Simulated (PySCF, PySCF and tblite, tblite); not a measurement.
# C₇H₇FO: conformers and averaged spectra, part 2 of 3

PySCF and tblite. Atoms count from 0. Earlier steps stand in the parts before.

### 9 Couplings, conformer 1: B3LYP/pcJ-1+pcSseg-1

What the job is given:

```
{"job": {"xc": "B3LYP", "basis": {"default": "pcSseg-1", "H": "pcJ-1", "F": "pcJ-1"}, "nuclei": ["H", "F", "P", "Si", "B"], "kind": "j"}, "charge": 0, "multiplicity": 1}
O      2.707724    -0.963036     0.047746
C      2.038291     0.248391    -0.152000
C      0.535848     0.122767    -0.087559
C     -0.106335    -1.103320    -0.274820
C     -1.495596    -1.205343    -0.220909
C     -2.267499    -0.070019     0.019503
C     -1.650382     1.165771     0.207793
C     -0.265975     1.239682     0.149409
F      0.329168     2.424455     0.329177
H      2.511338    -1.263555     0.942180
H      2.329963     0.601511    -1.155845
H      2.367356     1.034756     0.553130
H      0.515031    -1.981970    -0.462401
H     -1.976822    -2.174357    -0.370051
H     -3.356646    -0.141634     0.062745
H     -2.223063     2.074845     0.400492
```

Output:

```text
coarse grid: 14120 points
cycle   1  E = -445.7903125606  dE =  1.445e+00  |g| = 8.061e-01  |ddm| = 3.768e+00
cycle   2  E = -445.6468371049  dE =  1.435e-01  |g| = 1.204e+00  |ddm| = 2.183e+00
cycle   3  E = -445.9050560896  dE = -2.582e-01  |g| = 1.392e-01  |ddm| = 1.500e+00
cycle   4  E = -445.9091476273  dE = -4.092e-03  |g| = 6.091e-02  |ddm| = 2.088e-01
cycle   5  E = -445.9100457280  dE = -8.981e-04  |g| = 2.080e-02  |ddm| = 7.447e-02
cycle   6  E = -445.9101509177  dE = -1.052e-04  |g| = 4.624e-03  |ddm| = 2.249e-02
cycle   7  E = -445.9101559145  dE = -4.997e-06  |g| = 1.049e-03  |ddm| = 4.954e-03
final grid: 138872 points
cycle   8  E = -445.9933838555  dE = -7.714e-05  |g| = 7.124e-03  |ddm| = 4.530e-02
cycle   9  E = -445.9933730385  dE =  1.082e-05  |g| = 1.059e-02  |ddm| = 1.578e-02
cycle  10  E = -445.9933943574  dE = -2.132e-05  |g| = 1.098e-03  |ddm| = 1.069e-02
cycle  11  E = -445.9933945721  dE = -2.147e-07  |g| = 2.310e-04  |ddm| = 1.242e-03
cycle  12  E = -445.9933945800  dE = -7.862e-09  |g| = 1.345e-04  |ddm| = 3.232e-04
cycle  13  E = -445.9933945848  dE = -4.807e-09  |g| = 2.669e-05  |ddm| = 1.528e-04
cycle  14  E = -445.9933945850  dE = -1.827e-10  |g| = 4.545e-06  |ddm| = 2.461e-05
converged SCF energy = -445.9933945850

Indirect spin-spin couplings (Hz)
  i      j    bonds     total        FC       PSO       DSO        SD
  8 F    9 H    5     -0.533    -0.037     0.251    -0.660    -0.088
  8 F   10 H    4      1.374     1.787    -0.408     0.150    -0.155
  8 F   11 H    4      2.942     3.162    -1.495     1.439    -0.165
  8 F   12 H    4      6.713     7.055     1.252    -1.427    -0.167
  8 F   13 H    5     -0.754     0.143     0.686    -1.394    -0.188
  8 F   14 H    4      4.737     4.979     1.223    -1.340    -0.125
  8 F   15 H    3     10.346    14.014    -2.833     0.027    -0.861
  9 H   10 H    3     17.098    17.608     3.936    -4.445         -
  9 H   11 H    3      2.293     2.466     0.517    -0.690         -
  9 H   12 H    5      0.181     0.026    -1.106     1.261         -
  9 H   14 H    7     -0.154    -0.007     0.606    -0.752         -
  9 H   15 H    6     -0.193    -0.029     0.724    -0.888         -
 10 H   11 H    2    -18.665   -18.663     1.498    -1.499         -
 10 H   12 H    4     -1.768    -1.651     0.346    -0.463         -
 10 H   13 H    5      0.441     0.621     0.848    -1.028         -
 10 H   14 H    6     -1.499    -1.309     0.865    -1.055         -
 10 H   15 H    5      0.370     0.537     0.885    -1.051         -
 11 H   12 H    4     -1.204    -0.951     1.277    -1.530         -
 11 H   13 H    5      0.529     0.748     1.047    -1.266         -
 11 H   14 H    6     -0.886    -0.689     0.927    -1.125         -
 12 H   13 H    3      8.559     8.744     0.064    -0.250         -
 12 H   14 H    4      1.364     1.661     1.436    -1.734         -
 13 H   14 H    3      8.211     8.445     0.180    -0.413         -
 13 H   15 H    4      0.616     0.933     1.468    -1.785         -
 14 H   15 H    3      9.145     9.364     0.157    -0.377         -
```

Wall time 58 s (1 thread of Intel Xeon Platinum 8259CL at 2.50GHz, shared host); peak memory 1 GiB.

Key values: HOMO -6.93 eV, LUMO -0.69 eV; dipole 1.66 D.

### 10 Couplings, conformer 2: B3LYP/pcJ-1+pcSseg-1

What the job is given:

```
{"job": {"xc": "B3LYP", "basis": {"default": "pcSseg-1", "H": "pcJ-1", "F": "pcJ-1"}, "nuclei": ["H", "F", "P", "Si", "B"], "kind": "j"}, "charge": 0, "multiplicity": 1}
O     -2.694532    -1.022318    -0.379516
C     -1.961237     0.040826     0.156745
C     -0.661512     0.182350    -0.581696
C     -0.330625    -0.619781    -1.673846
C      0.883925    -0.454179    -2.339715
C      1.785315     0.521081    -1.918705
C      1.475111     1.333202    -0.827845
C      0.262602     1.147670    -0.182224
F     -0.046101     1.919690     0.868228
H     -3.533884    -1.074449     0.085443
H     -1.740006    -0.105147     1.234021
H     -2.510119     1.002837     0.085150
H     -1.049452    -1.378109    -1.986965
H      1.126390    -1.092257    -3.192307
H      2.737132     0.654753    -2.437671
H      2.156012     2.107031    -0.468862
```

Output:

```text
coarse grid: 14120 points
cycle   1  E = -445.7868856370  dE =  1.457e+00  |g| = 8.101e-01  |ddm| = 3.773e+00
cycle   2  E = -445.6397371619  dE =  1.471e-01  |g| = 1.208e+00  |ddm| = 2.050e+00
cycle   3  E = -445.9037330407  dE = -2.640e-01  |g| = 1.322e-01  |ddm| = 1.398e+00
cycle   4  E = -445.9073158048  dE = -3.583e-03  |g| = 6.225e-02  |ddm| = 2.024e-01
cycle   5  E = -445.9082627714  dE = -9.470e-04  |g| = 2.001e-02  |ddm| = 7.476e-02
cycle   6  E = -445.9083596670  dE = -9.690e-05  |g| = 4.304e-03  |ddm| = 2.087e-02
cycle   7  E = -445.9083639329  dE = -4.266e-06  |g| = 7.935e-04  |ddm| = 4.171e-03
final grid: 138872 points
cycle   8  E = -445.9918516563  dE = -7.416e-05  |g| = 7.217e-03  |ddm| = 3.928e-02
cycle   9  E = -445.9918408174  dE =  1.084e-05  |g| = 1.078e-02  |ddm| = 1.605e-02
cycle  10  E = -445.9918620886  dE = -2.127e-05  |g| = 1.007e-03  |ddm| = 1.082e-02
cycle  11  E = -445.9918622683  dE = -1.797e-07  |g| = 2.139e-04  |ddm| = 1.187e-03
cycle  12  E = -445.9918622765  dE = -8.204e-09  |g| = 7.757e-05  |ddm| = 2.321e-04
cycle  13  E = -445.9918622777  dE = -1.226e-09  |g| = 3.211e-05  |ddm| = 9.318e-05
cycle  14  E = -445.9918622780  dE = -2.751e-10  |g| = 5.906e-06  |ddm| = 3.219e-05
converged SCF energy = -445.9918622780

Indirect spin-spin couplings (Hz)
  i      j    bonds     total        FC       PSO       DSO        SD
  8 F    9 H    5     -0.587    -0.253     0.664    -0.976    -0.022
  8 F   10 H    4      2.457     2.714    -1.082     0.976    -0.150
  8 F   11 H    4      2.021     2.286    -0.918     0.806    -0.153
  8 F   12 H    4      6.839     7.155     1.275    -1.429    -0.162
  8 F   13 H    5     -0.672     0.242     0.669    -1.394    -0.189
  8 F   14 H    4      4.851     5.115     1.198    -1.340    -0.122
  8 F   15 H    3     10.748    14.362    -2.785     0.021    -0.850
  9 H   10 H    3      1.095     1.294     0.662    -0.861         -
  9 H   11 H    3      1.766     1.937     0.535    -0.706         -
  9 H   12 H    5     -0.359    -0.097     1.806    -2.068         -
  9 H   13 H    6     -0.204    -0.009     1.067    -1.263         -
  9 H   14 H    7     -0.170     0.032     0.993    -1.196         -
 10 H   11 H    2    -16.095   -16.125     1.491    -1.461         -
 10 H   12 H    4     -1.699    -1.484     1.006    -1.222         -
 10 H   13 H    5      0.482     0.689     0.976    -1.182         -
 10 H   14 H    6     -1.289    -1.096     0.898    -1.091         -
 10 H   15 H    5      0.256     0.406     0.844    -0.994         -
 11 H   12 H    4     -1.770    -1.568     0.894    -1.095         -
 11 H   13 H    5      0.479     0.680     0.949    -1.151         -
 11 H   14 H    6     -1.378    -1.185     0.886    -1.078         -
 11 H   15 H    5      0.286     0.438     0.842    -0.994         -
 12 H   13 H    3      8.632     8.804     0.073    -0.246         -
 12 H   14 H    4      1.373     1.666     1.435    -1.728         -
 13 H   14 H    3      8.237     8.473     0.174    -0.410         -
 13 H   15 H    4      0.626     0.943     1.469    -1.785         -
 14 H   15 H    3      9.111     9.330     0.162    -0.381         -
```

Wall time 56 s (1 thread of Intel Xeon Platinum 8259CL at 2.50GHz, shared host); peak memory 1 GiB.

This run: HOMO -6.72 eV, LUMO -0.45 eV; dipole 0.90 D.

### 11 The ensemble: properties at WP04/pcSseg-1 in chloroform

What the job is given:

```
{"job": {"study": "conf", "smiles": "OCc1ccccc1F", "search": {"seed": 8261, "n_embed": 90, "ff_keep": 18, "window": 3.0, "nmax": 8, "temps": [250, 273.15, 298.15, 323.15, 373.15], "t_ref": 298.15, "order": 0.0005, "geom": true}, "level": {"nmr": {"xc": "WP04", "basis": "pcSseg-1", "solvent": "chloroform"}, "sp": {"xc": "CAM-B3LYP", "basis": "def2-SVPD", "solvent": "chloroform"}, "j": {"xc": "B3LYP", "basis": {"default": "pcSseg-1", "H": "pcJ-1", "F": "pcJ-1"}, "nuclei": ["H", "F", "P", "Si", "B"], "top": 4}}, "kind": "conf"}, "charge": 0, "multiplicity": 1}
O     -2.694532    -1.022318    -0.379516
C     -1.961237     0.040826     0.156745
C     -0.661512     0.182350    -0.581696
C     -0.330625    -0.619781    -1.673846
C      0.883925    -0.454179    -2.339715
C      1.785315     0.521081    -1.918705
C      1.475111     1.333202    -0.827845
C      0.262602     1.147670    -0.182224
F     -0.046101     1.919690     0.868228
H     -3.533884    -1.074449     0.085443
H     -1.740006    -0.105147     1.234021
H     -2.510119     1.002837     0.085150
H     -1.049452    -1.378109    -1.986965
H      1.126390    -1.092257    -3.192307
H      2.737132     0.654753    -2.437671
H      2.156012     2.107031    -0.468862
```

Output:

```text
conformer  sym    E(xTB)   E(DFT)   G(298.15 K)  weight  dipole/D
    1     C1      0.000    0.153    0.024   0.4898    2.070
    2     Cs      1.346    0.000    0.000   0.5102    0.812

mean shielding (ppm) by class
class atoms           250 K   273.15 K   298.15 K   323.15 K   373.15 K
  0 O  0            303.108    302.997    302.897    302.813    302.681
  1 C  1            109.341    109.344    109.347    109.349    109.352
  2 C  2             36.879     36.854     36.832     36.813     36.784
  3 C  3             40.314     40.306     40.299     40.293     40.284
  4 C  4             42.507     42.504     42.502     42.499     42.496
  5 C  5             39.081     39.069     39.059     39.051     39.037
  6 C  6             52.413     52.404     52.396     52.389     52.379
  7 C  7              4.935      4.933      4.931      4.929      4.927
  8 F  8             304.91    304.901    304.893    304.887    304.876
  9 H  9             30.255     30.263      30.27     30.276     30.285
 10 H  10,11         26.723     26.725     26.726     26.728      26.73
 11 H  12             23.91      23.91      23.91      23.91      23.91
 12 H  13            24.361      24.36      24.36      24.36      24.36
 13 H  14            24.328     24.328     24.328     24.327     24.327
 14 H  15            24.558     24.558     24.558     24.558     24.558
```

The search (ETKDG and KDG, MMFF94s, GFN2-xTB) embedded 90 structures, kept 2 distinct ones after the force field and 2 after xTB; 2 were carried on (window 3.0 kcal/mol at the search's own energies). Energies: CAM-B3LYP/def2-SVPD in chloroform with D3(BJ).

The conformers at 298 K:

| no. | group | mirror pair | ΔE xTB | ΔE DFT | ΔG | weight (%) | μ (D) | H9–O0–C1–C2 (°) | O0–C1–C2–C3 (°) | A, B, C (GHz) |
| --- | --- | --- | --- | --- | --- | --- | --- | --- | --- | --- |
| 1 | C1 | yes | 0.00 | 0.15 | 0.02 | 49.0 | 2.07 | -64 | -21 | 2.47, 1.48, 0.94 |
| 2 | Cs | no | 1.35 | 0.00 | 0.00 | 51.0 | 0.81 | -178 | 3 | 2.48, 1.50, 0.94 |

Energies in kcal/mol. ΔG holds xTB vibrations and rotation, symmetry numbers and mirror pairs.

Weights (%) by temperature:

| no. | 250 K | 273 K | 298 K | 323 K | 373 K |
| --- | --- | --- | --- | --- | --- |
| 2 | 53.4 | 52.1 | 51.0 | 50.1 | 48.6 |
| 1 | 46.6 | 47.9 | 49.0 | 49.9 | 51.4 |

Other ways of weighting, at the same temperature:

| scheme | 2 | 1 | mean μ (D) |
| --- | --- | --- | --- |
| DFT free energy | 51 | 49 | 1.43 |
| DFT energy, symmetry counted | 39 | 61 | 1.58 |
| DFT energy alone | 56 | 44 | 1.36 |
| xTB energy, symmetry counted | 5 | 95 | 2.01 |
| xTB free energy | 8 | 92 | 1.97 |
| lowest conformer only | 100 | 0 | 0.81 |
| equal weights | 50 | 50 | 1.44 |

Shifts against references run at the same level (13C TMS 173.1, 17O H2O 324.9, 1H TMS 31.55, 19F CFCl3 180.0 ppm of shielding), by class of atoms, at 298 K:

| atoms | environment | no. 2 | no. 1 | average | measured |
| --- | --- | --- | --- | --- | --- |
| C7 | aromatic carbon bearing fluorine | 168.1 | 168.3 | 168.2 | – |
| C2 | substituted aromatic carbon | 135.3 | 137.3 | 136.3 | – |
| C5 | aromatic CH | 133.6 | 134.5 | 134.1 | – |
| C3 | aromatic CH | 132.5 | 133.1 | 132.8 | – |
| C4 | aromatic CH | 130.5 | 130.7 | 130.6 | – |
| C6 | aromatic CH | 120.4 | 121.1 | 120.7 | – |
| C1 | sp3 CH2 bonded to O, on an aromatic ring | 63.9 | 63.7 | 63.8 | – |
| H12 | hydrogen on an aromatic CH | 7.64 | 7.64 | 7.64 | – |
| H14 | hydrogen on an aromatic CH | 7.21 | 7.23 | 7.22 | – |
| H13 | hydrogen on an aromatic CH | 7.18 | 7.20 | 7.19 | – |
| H15 | hydrogen on an aromatic CH | 6.98 | 7.00 | 6.99 | – |
| H10, H11 | hydrogen on an sp3 CH2 bonded to O, on an aromatic ring | 4.90 | 4.74 | 4.82 | – |
| H9 | hydrogen on an alcohol oxygen | 1.58 | 0.96 | 1.28 | – |
| O0 | alcohol oxygen | 17.6 | 26.5 | 22.0 | – |
| F8 | aryl fluorine | -125.3 | -124.6 | -124.9 | -120.3 |

Measured: G. Saielli, R. Bini, A. Bagno, Computational 19F NMR. 2. Organic compounds, RSC Adv. 2014, ESI (exp. from Berger-Braun-Kalinowski 1994 and Everett 1995).

Couplings (Hz, B3LYP/pcJ-1+pcSseg-1; one pair named for each class, the eight largest averages at most for each number of bonds), from conformers that hold 100 % of the weight:

| pair | bonds | no. 2 | no. 1 | average |
| --- | --- | --- | --- | --- |
| H10–H11 | 2 | -16.1 | -18.7 | -17.4 |
| F8–H15 | 3 | 10.8 | 10.3 | 10.6 |
| H14–H15 | 3 | 9.1 | 9.1 | 9.1 |
| H12–H13 | 3 | 8.6 | 8.6 | 8.6 |
| H13–H14 | 3 | 8.2 | 8.2 | 8.2 |
| H9–H10 | 3 | 1.4 | 9.7 | 5.5 |
| F8–H12 | 4 | 6.8 | 6.7 | 6.8 |
| F8–H14 | 4 | 4.8 | 4.7 | 4.8 |
| F8–H10 | 4 | 2.2 | 2.2 | 2.2 |
| H10–H12 | 4 | -1.7 | -1.5 | -1.6 |
| H12–H14 | 4 | 1.4 | 1.4 | 1.4 |
| H13–H15 | 4 | 0.6 | 0.6 | 0.6 |

Effective distances for nuclear Overhauser effects, ⟨r⁻⁶⟩^(−1/6) as a mean over all pairs of two classes, so longer than the nearest pair where a class holds remote atoms (Å): H9···H10 2.40; H13···H14 2.49; H12···H13 2.50; H14···H15 2.51; H9···H12 2.76; H10···H12 3.45.

### 12 Shieldings, conformer 1: PBE0/cc-pVDZ

What the job is given:

```
{"job": {"xc": "PBE0", "basis": "cc-pVDZ", "kind": "nmr", "pop": false}, "charge": 0, "multiplicity": 1}
O      2.707724    -0.963036     0.047746
C      2.038291     0.248391    -0.152000
C      0.535848     0.122767    -0.087559
C     -0.106335    -1.103320    -0.274820
C     -1.495596    -1.205343    -0.220909
C     -2.267499    -0.070019     0.019503
C     -1.650382     1.165771     0.207793
C     -0.265975     1.239682     0.149409
F      0.329168     2.424455     0.329177
H      2.511338    -1.263555     0.942180
H      2.329963     0.601511    -1.155845
H      2.367356     1.034756     0.553130
H      0.515031    -1.981970    -0.462401
H     -1.976822    -2.174357    -0.370051
H     -3.356646    -0.141634     0.062745
H     -2.223063     2.074845     0.400492
```

Output:

```text
coarse grid: 14120 points
cycle   1  E = -445.4370478242  dE =  1.571e+00  |g| = 7.294e-01  |ddm| = 7.853e+00
cycle   2  E = -445.3478940694  dE =  8.915e-02  |g| = 1.003e+00  |ddm| = 2.731e+00
cycle   3  E = -445.5362111169  dE = -1.883e-01  |g| = 1.177e-01  |ddm| = 1.565e+00
cycle   4  E = -445.5393351886  dE = -3.124e-03  |g| = 5.157e-02  |ddm| = 2.601e-01
cycle   5  E = -445.5400212752  dE = -6.861e-04  |g| = 1.509e-02  |ddm| = 9.299e-02
cycle   6  E = -445.5400777987  dE = -5.652e-05  |g| = 3.467e-03  |ddm| = 2.855e-02
cycle   7  E = -445.5400807289  dE = -2.930e-06  |g| = 8.413e-04  |ddm| = 6.076e-03
final grid: 138872 points
cycle   8  E = -445.5487941703  dE = -3.692e-05  |g| = 9.033e-03  |ddm| = 8.020e-02
cycle   9  E = -445.5487818049  dE =  1.237e-05  |g| = 1.229e-02  |ddm| = 3.439e-02
cycle  10  E = -445.5488135225  dE = -3.172e-05  |g| = 1.255e-03  |ddm| = 1.960e-02
cycle  11  E = -445.5488138342  dE = -3.116e-07  |g| = 1.952e-04  |ddm| = 2.374e-03
cycle  12  E = -445.5488138394  dE = -5.274e-09  |g| = 1.122e-04  |ddm| = 4.118e-04
cycle  13  E = -445.5488138428  dE = -3.376e-09  |g| = 2.864e-05  |ddm| = 2.106e-04
cycle  14  E = -445.5488138430  dE = -2.267e-10  |g| = 5.933e-06  |ddm| = 5.128e-05
converged SCF energy = -445.5488138430

GIAO shielding tensors (ppm)
atom      isotropic    diamagn.    paramagn.     s11        s22        s33       span
  0 O      318.087     387.047     -68.960    274.051    304.140    376.072    102.021
  1 C      138.430     246.328    -107.898    114.227    126.039    175.024     60.797
  2 C       64.425     260.181    -195.755     -0.466     25.949    167.794    168.260
  3 C       70.430     256.394    -185.963    -28.964     50.465    189.789    218.754
  4 C       73.657     254.988    -181.331    -26.699     60.624    187.044    213.743
  5 C       69.048     254.534    -185.486    -29.690     53.510    183.323    213.013
  6 C       81.960     257.908    -175.949      2.163     66.244    177.473    175.310
  7 C       38.499     252.935    -214.436    -39.675     52.579    102.591    142.266
  8 F      309.924     474.333    -164.409    233.478    284.753    411.540    178.062
  9 H       32.093      33.514      -1.420     24.516     29.213     42.551     18.035
 10 H       26.741      28.755      -2.014     21.947     27.375     30.899      8.952
 11 H       26.357      30.304      -3.947     19.751     27.583     31.737     11.986
 12 H       23.628      33.263      -9.635     19.461     22.252     29.172      9.710
 13 H       24.180      30.286      -6.106     20.813     24.545     27.183      6.370
 14 H       24.115      29.097      -4.982     20.774     24.612     26.959      6.185
 15 H       24.501      29.916      -5.415     21.085     24.669     27.748      6.663
```

Wall time 28 s (1 thread of Intel Xeon Platinum 8259CL at 2.50GHz, shared host); peak memory 0.98 GiB.

In short: HOMO -6.95 eV, LUMO -0.29 eV; dipole 1.45 D.

(Continued in part 3 of 3.)
